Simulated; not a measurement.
# CsH: varying the input, part 2 of 2

The task: vary one input for CsH at random, run each variation, and where one fails, undo its changes one group at a time.

DFT PBE, scalar-relativistic, plane waves, PAW for the reference; the trials change it, as their inputs show. The steps go on from the part before.

These settings were drawn at random to show what each does; none of the numbers is a converged property of the crystal.

The input of step 2, to which the differences refer:

```yaml
crystal:
  lattice:
    - [0.0, 3.188, 3.188]
    - [3.188, 0.0, 3.188]
    - [3.188, 3.188, 0.0]
  atoms:
    - { symbol: Cs, position: [0.0, 0.0, 0.0] }
    - { symbol: H, position: [0.5, 0.5, 0.5] }
basis:
  ecutwfc: 420
kpoints:
  mp_grid: { grid: [6, 6, 6] }
hamiltonian:
  xc: pbe
scf:
  occupations: { method: gaussian, width: 0.1 }
output:
  forces: true
  stress: true
  eigenvalues: true
```

## (7) Trial 3

Edit input.yaml of step 2 so:

```diff
@@ -9,5 +9,5 @@
 basis:
-  ecutwfc: 420
+  ecutwfc: 200
 kpoints:
-  mp_grid: { grid: [6, 6, 6] }
+  mp_grid: { grid: [2, 6, 3] }
 hamiltonian:
@@ -15,3 +15,3 @@
 scf:
-  occupations: { method: gaussian, width: 0.1 }
+  occupations: { method: gaussian, width: "0.01 Ry" }
 output:
```

Run with:

```sh
$ dft run input.yaml --threads 1 --pin off --max-ram 1331MiB --backend cpu --events-out ev --progress --plain --runs-dir out
```

The program printed, cut to the lines that bear on the results:

```text
Warning: basis.ecutwfc = 200 eV is below the records' recommended 420 eV, and the density's cutoff is lower with it unless basis.ecutrho_ratio is high enough to keep the records' density cutoff: compare with a run at a higher cutoff
Warning: crystal.symmetry: narrowed to the stabiliser of the k-point mesh — unitary ops 48 → 2; excluded 46 operations that carry a point of the 2×6×3 mesh (shift [0, 0, 0]) off the mesh (the run samples exactly the mesh kpoints.mp_grid names, as under crystal.symmetry.detect: false, and [...]
Warning: RAYON_NUM_THREADS=1 ignored (pool sized by the plan → 1); use --threads N
[...]
Pseudopotentials: kind: paw
Pseudopotential: Cs, paw, valence charge 9, recommended cutoff 420 eV (normal), Cs.paw
Pseudopotential: H, paw, valence charge 1, recommended cutoff 420 eV (normal), H.paw
Functional definition: PBE
[...]
Crystal: 2 atoms, lattice volume = 64.801 Å³
Basis set: ecut = 200 eV, 411 PW (Γ), exchange–correlation on 48×48×48 points (8 copies of the dense FFT grid, shifted against one another)
Bands: 9, of which v1, the nominal top of the filled ones, is band 5 counted from 1 (4 counted from 0)
Symmetry: 2 space group operations
k-points: 20 of 36
[...]
SCF iter   1: F=—  HF=-5686.650013 eV  |F-HF|=—  |Δ(HF+E_count)|=         —  Δρ=6.55e-3  dr2=5.81e-3  ethr=1.77e-3  ⟨swp⟩=5.6  Hψ=1295  notcnv=0
[...]
SCF iter   6: F=-5686.658926 eV  HF=-5686.658926 eV  |F-HF|=3.27e-11  |Δ(HF+E_count)|=   3.87e-8  Δρ=1.49e-6  dr2=1.51e-9  ethr=1.92e-10  ⟨swp⟩=2.2  Hψ=612  notcnv=0
[...]
SCF converged after 6 iterations
Free energy (F): -5686.658926 eV
[...]
E sigma→0 (E₀):  -5686.658926 eV
Fermi energy:    4.467649 eV
[...]
--- Forces (eV/Å), atoms counted from 1 ---
  atom   1  Cs     0.00000000     0.00000000     0.00000000
  atom   2  H      0.00000000     0.00000000     0.00000000
[...]
--- Stress (GPa, compression-positive) ---
        0.260742      -0.011812      -0.007528
       -0.011812       0.362699      -0.002897
       -0.007528      -0.002897       0.373930
  P = ⅓ Tr σ = 0.3325 GPa (3.325 kbar)
--- Band table (eV; the first three rows and the last of 20) ---
  k-point 0: bands = ["-18.1485", "-4.5980", "-4.5935", "-4.5902", "1.6132", "8.5247", "8.5283", "8.5293", "9.2366"]
[...]
```

It took 1.3 s on 1 thread of an x86-64 CPU, shared host; peak memory 0.28 GiB.

The run converges in 6 SCF iterations on 20 irreducible k-points: energy 149 meV per atom above the reference, pressure 0.33 GPa, gap between the k-points 2.31 eV. It warns that the cutoff lies under the recommended one; that the mesh lowers the symmetry.

## (8) Trial 4

Edit input.yaml of step 2 so:

```diff
@@ -10,2 +10,3 @@
   ecutwfc: 420
+  ecutrho_ratio: 5
 kpoints:
@@ -13,3 +14,3 @@
 hamiltonian:
-  xc: pbe
+  xc: rpbe
 scf:
@@ -20 +21,3 @@
   eigenvalues: true
+  dos: {}
+  populations: true
```

Run with:

```sh
$ dft run input.yaml --threads 1 --pin off --max-ram 1331MiB --backend cpu --events-out ev --progress --plain --runs-dir out
```

The program printed:

```text
[... 33 lines left out ...]
SCF 1 converged in 6 iterations: F = -5696.645150 eV  dr2 = 3.24e-10
SCF converged after 6 iterations
Free energy (F): -5696.645150 eV
Harris-Foulkes:  -5696.645150 eV  (|F-HF|=5.97e-10)
Internal energy: -5696.645150 eV  (E = F + TS)
E sigma→0 (E₀):  -5696.645150 eV
Fermi energy:    4.692680 eV
--- Per-component energies (eV) ---
  E_band       = -59.490459
  E_kinetic    = 156.108316
  E_local      = -265.657239  (includes V_loc(G=0)·N_el)
  E_nonlocal   = 30.912979
  E_hartree    = 89.222140
  E_xc         = -184.403072
  E_vxc        = -138.656355  (∫ρ·V_xc dr)
  E_paw        = -5076.090584  (= ΣΔE_a)
  E_vpaw       = -20.642253  (= ΣTr[D̂ρ^β])
  E_aug_tail   = -0.000259  (compensation charges beyond the density's cutoff)
  E_ewald      = -446.684729
  E_core_change = -0.052699  (= ΣΔE_core)
  E_smearing   = -0.000000  (= −TS)
  E_closure    = 0.000000  (closes the sum)
  Σ components = -5696.645150   (vs F -5696.645150, Δ=0.00e0)
--- Forces (eV/Å), atoms counted from 1 ---
  atom   1  Cs    -0.00000000     0.00000000     0.00000000
  atom   2  H      0.00000000    -0.00000000     0.00000000
  max |Σ_I F_I| component: 1.49e-30 eV/Å
--- Stress (GPa, compression-positive) ---
        1.219202      -0.000000      -0.000000
       -0.000000       1.219202       0.000000
       -0.000000       0.000000       1.219202
  P = ⅓ Tr σ = 1.2192 GPa (12.192 kbar)
--- Band table (eV; the first three rows and the last of 16) ---
  k-point 0: bands = ["-18.0383", "-4.5333", "-4.5333", "-4.5333", "1.8148", "8.7758", "8.7758", "8.7758", "9.5092"]
  k-point 1: bands = ["-18.0198", "-4.7538", "-4.5558", "-4.5558", "2.1915", "7.9741", "8.9091", "8.9091", "9.3398"]
  k-point 2: bands = ["-17.9824", "-5.1466", "-4.5998", "-4.5998", "2.9579", "6.6230", "8.5565", "8.5565", "9.9910"]
  k-point 15: bands = ["-17.9394", "-5.1067", "-4.9002", "-4.8217", "2.5919", "7.3309", "8.5227", "9.1876", "11.7177"]
--- Löwdin populations: 2 sites ---
  site symbol       q [e]
     0     Cs      8.2904
     1      H      1.6381
  spilling = 0.007146 (of n_electrons = 10.000000)
```

Wall time 2.4 s (1 thread of an x86-64 CPU, shared host); peak memory 0.33 GiB.

The run converges in 6 SCF iterations on 16 irreducible k-points: pressure 1.22 GPa, gap between the k-points 2.59 eV.

## (9) Trial 5

input.yaml reads:

```yaml
crystal:
  lattice:
    - [0.0, 3.188, 3.188]
    - [3.188, 0.0, 3.188]
    - [3.188, 3.188, 0.0]
  atoms:
    - { symbol: Cs, position: [0.0, 0.0, 0.0] }
    - { symbol: H, position: [0.5078419072, 0.4921580928, 0.5078419072] }
basis:
  ecutwfc: 420
kpoints:
  mp_grid: { grid: [2, 2, 2] }
hamiltonian:
  xc: pbe
scf:
  occupations: { method: methfessel_paxton, width: 0.43 }
output:
  forces: true
  stress: false
  eigenvalues: true
  dos: {}
magnetization:
  spin_polarized: true
  initial_magnetization: 2.0
```

Run with:

```sh
$ dft run input.yaml --threads 1 --pin off --max-ram 1331MiB --backend cpu --events-out ev --progress --plain --runs-dir out
```

The program printed, cut to the lines that bear on the results:

```text
Warning: RAYON_NUM_THREADS=1 ignored (pool sized by the plan → 1); use --threads N
[...]
Pseudopotentials: kind: paw
Pseudopotential: Cs, paw, valence charge 9, recommended cutoff 420 eV (normal), Cs.paw
Pseudopotential: H, paw, valence charge 1, recommended cutoff 420 eV (normal), H.paw
Functional definition: PBE
[...]
Crystal: 2 atoms, lattice volume = 64.801 Å³
Basis set: ecut = 420 eV, 1243 PW (Γ), exchange–correlation on 64×64×64 points (8 copies of the dense FFT grid, shifted against one another)
Bands: 10, of which v1, the nominal top of the filled ones, is band 5 counted from 1 (4 counted from 0)
Symmetry: 8 space group operations
Space group: I4mm (ITA 107), of the structure as read, at distance tolerance 4.0e-5 Å
Magnetic group: BNS 107.227 (UNI 887), of the structure as read, at distance tolerance 4.0e-5 Å
k-points: 4 of 8
[...]
Starting moments: Σ|m| = 2 μB on 2 of 2 sites
[...]
SCF iter   1: F=—  HF=-5683.528093 eV  |F-HF|=—  |Δ(HF+E_count)|=         —  Δρ=1.66e-2 (↑1.66e-2 ↓1.16e-2)  dr2=1.37e-1  dr2_m=1.06e-1  M=2.000 μB ∫|m|=2.000 μB  β_m=1.00  ethr=1.36e-3  ⟨swp⟩=1.0  Hψ=665  notcnv=0
[...]
WARN: on these k-points the computed levels leave a gap of 2.2525 eV at the electron count, 5.2 widths of the methfessel_paxton smearing (0.4300 eV); against the step filling of these same bands (every level under the gap full, every level over it empty) smearing changes [...]
WARN: the starting moments were not kept: the SCF closed with an absolute magnetisation of 3.7e-6 μB, where they sum to 2 μB in size (2 sites). That is at most 0.1 of that sum. Measured as dr2_m measures the in/out step, that magnetisation stands 2.1e-12 eV from none, at or under the [...]
this state was not tested for a lower state beside it, because cold or Methfessel-Paxton smearing, or corrected tetrahedra, fill the levels in a way that the test cannot read (fill_not_monotonic; see scf.lower_state_search)
SCF converged after 15 iterations
Magnetization: 0.0000 μB (5.0000 up, 5.0000 down)
Absolute magnetization: 0.0000 μB (∫|ρ↑−ρ↓|, with the PAW one-centre terms)
Spin contamination: 0.0000 ħ² per cell (⟨S²⟩ above its minimum at these occupations)
Per-site moments (μB) at R_I (Å): [(-3.783996552605016e-8, 1.2944249998732802), (3.8769884377801426e-7, 1.2944249998732802)]
Free energy (F): -5686.865136 eV
[...]
E sigma→0 (E₀):  -5686.865540 eV
Entropy (-TS):   0.001618 eV (0.809 meV/atom)
Fermi energy:    4.511916 eV
Step filling:    the computed levels leave a gap of 2.2525 eV = 5.2 smearing widths at the electron count; against every level under it full and every level over it empty, smearing changes F+E_penalty+E_count by +0.112 meV and its σ→0 estimate by -0.293 meV
[...]
--- Forces (eV/Å), atoms counted from 1 ---
  atom   1  Cs     0.00000000    -0.00329423     0.00000000
  atom   2  H      0.00000000     0.00329445     0.00000000
[...]
--- Band table (eV; the first three rows and the last of 8) ---
  k-point 0 ↑: bands = ["-18.1292", "-4.5984", "-4.5984", "-4.5982", "1.6727", "8.5292", "8.5292", "8.5298", "9.2609", "10.2872"]
[...]
```

Run time: 2.7 s. Hardware: 1 thread of an x86-64 CPU, shared host; peak memory 0.29 GiB.

The run converges in 15 SCF iterations on 4 irreducible k-points: energy 45.2 meV per atom above the reference, largest force 0.003 eV/Å, gap between the k-points 2.25 eV, cell moment 0.00 μB. It warns that the starting moments were lost; that the state wasn't tested for a lower one.

## (10) Results

The summary covers parts 1 to 2.

```
trial                                                                                                  keys drawn  first outcome                      set back  last run, energy against the reference (per atom)  its CPU time
    1  the wavefunction cutoff, the SCF limits, the k-points, the occupations, the density cutoff, an unknown key        refused  an unknown key, the k-points                                          -0.71 meV         2.4 s
    2                                                                                                the k-points      converged                          none                                           76.7 meV         1.9 s
    3                                                      the wavefunction cutoff, the k-points, the occupations      converged                          none                                            149 meV         1.3 s
    4                                             the outputs asked, the density cutoff, the task, the functional      converged                          none                                                n/a         2.4 s
    5                the structure, the k-points, the occupations, the outputs asked, the spin settings, the task      converged                          none                                           45.2 meV         2.6 s
```

Of the 5 drawn inputs in this table 4 converged at once. Energies (at zero smearing) are compared only where functional, U, dispersion, potentials, charge, fields and number of atoms are the reference's. The inputs are trials, many of them unsound on purpose. Their numbers show the effect of the settings and aren't properties of the material.
